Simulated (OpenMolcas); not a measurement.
# HF/def2-TZVP run of AsH3 (arsine)

What is the energy change on altering one bond length of AsH3 (arsine) at HF/def2-TZVP? 

Program for the calculation: OpenMolcas 26.06.

**What was measured.**

From NIST CCCBDB, for the gas: dipole moment 0.2 D.

How close the calculation comes is told below.

## Step 1: The system as given

AsH3: 4 atoms, total charge 0, spin state singlet. SMILES: `[AsH3]`. The coordinates come from a PBE0-D4/def2-TZVP relaxation.

Bond lengths: As1–H2 1.522 Å, As1–H3 1.522 Å, As1–H4 1.522 Å. Angles: H2–As1–H3 92.0°, H2–As1–H4 92.0°, H3–As1–H4 92.0°.

## Step 2: A single-point energy at HF/def2-TZVP

The input, mol.xyz:

```xyz
4

As    -0.215800     0.487600    -0.346000
H      0.349900     0.630300     1.059400
H     -1.068000    -0.705500     0.061100
H      0.933900    -0.412500    -0.774500
```

The input, job.inp:

```
* AsH3 Hartree-Fock
&GATEWAY
BASLIB
$CurrDir
COORD
mol.xyz
BASIS
def2-TZVP
GROUP
NoSym
&SEWARD
&SCF
PRORBITALS
0
```

The basis set def2-TZVP is read from a file made from the Basis Set Exchange's data (not shown).

The run is started by

```console
$ export MOLCAS_MEM=1860
$ pymolcas job.inp > job.log
```

The program printed:

```text
--- Start Module: gateway ---
[...]
--- Stop Module: gateway /rc=_RC_ALL_IS_WELL_ ---
--- Start Module: seward ---
[...]
      Basis functions           66
--- Stop Module: seward /rc=_RC_ALL_IS_WELL_ ---
[...]
--- Start Module: scf ---
[...]
       Convergence after   9 Iterations
[...]
::    Total SCF energy                              -2235.9305573063
[...]
      Total spin, S                                     0.0000000000
[...]
      Total electronic charge=   36.000000
      Total            charge=   -0.000000
[...]
      Dipole Moment (debye):
      Origin of the operator (angstrom)=   -0.2046    0.4624   -0.3281
                   X=  1.0776E-01               Y= -2.4362E-01               Z=  1.7286E-01           Total=  3.1756E-01
      Quadrupole Moment (debye*angstrom):
[...]
--- Stop Module: scf /rc=_RC_ALL_IS_WELL_ ---
[...]
```

Run time: 2.3 s. Hardware: 1 thread of Arm Neoverse V2, shared host; peak memory 0.41 GiB.

## Step 3: The distorted shape at the same level

The input, mol.xyz:

```xyz
4

As    -0.781510     0.344897    -1.751425
H      0.349900     0.630300     1.059400
H     -1.633710    -0.848203    -1.344325
H      0.368190    -0.555203    -2.179925
```

The input, job.input:

```
* AsH3 Hartree-Fock
&GATEWAY
BasLib=$CurrDir
Coord=mol.xyz
Basis=def2-TZVP
Group=NoSym
&SEWARD
&SCF
PrOrbitals=0
```

The basis set def2-TZVP is read from a file made from the Basis Set Exchange's data (not shown).

The run is started by

```console
$ export MOLCAS_MEM=1860
$ pymolcas job.input > job.log
```

The program printed:

```text
--- Start Module: gateway ---
[...]
--- Stop Module: gateway /rc=_RC_ALL_IS_WELL_ ---
--- Start Module: seward ---
[...]
      Basis functions           66
--- Stop Module: seward /rc=_RC_ALL_IS_WELL_ ---
[...]
--- Start Module: scf ---
[...]
       Convergence after  13 Iterations
[...]
::    Total SCF energy                              -2235.7652267008
[...]
      Total spin, S                                     0.0000000000
[...]
      Total electronic charge=   36.000000
      Total            charge=   -0.000000
[...]
      Dipole Moment (debye):
      Origin of the operator (angstrom)=   -0.7630    0.3215   -1.7154
                   X= -1.0874E+00               Y= -8.6092E-01               Z= -2.9071E+00           Total=  3.2210E+00
      Quadrupole Moment (debye*angstrom):
[...]
--- Stop Module: scf /rc=_RC_ALL_IS_WELL_ ---
[...]
```

It took 2.6 s on 1 thread of Arm Neoverse V2, shared host; peak memory 0.41 GiB.

## Step 4: Results

Level: HF/def2-TZVP.

| quantity | value |
| --- | --- |
| first shape: total energy | -2235.93056 Eh |
| first shape: dipole moment | 0.32 D |
| first shape: HOMO energy | -10.37 eV |
| first shape: LUMO energy | 3.80 eV |
| first shape: HOMO–LUMO gap | 14.18 eV |
| distorted shape: total energy | -2235.76523 Eh |
| distorted shape: dipole moment | 3.22 D |
| distorted shape: HOMO energy | -8.36 eV |
| distorted shape: LUMO energy | -1.27 eV |
| distorted shape: HOMO–LUMO gap | 7.09 eV |
| energy change with the As1–H2 bond stretched from 1.522 to 3.043 Å | 4.499 eV |

One bond (distorted shape) is far stretched, which a spin-restricted single reference describes badly; a broken-symmetry solution may lie lower. With the As1–H2 bond stretched from 1.522 to 3.043 Å the energy rises by 4.50 eV (104 kcal/mol). The first shape isn't relaxed at this level, so the change isn't measured from a minimum. A restricted reference can't describe the breaking bond well at this length. The measured dipole moment is 0.20 D (NIST CCCBDB); the computed value is 0.12 D (59 %) too high. Mulliken charges (distorted shape) run from -0.20 on H2 to +0.07 on H3; they depend strongly on the basis.
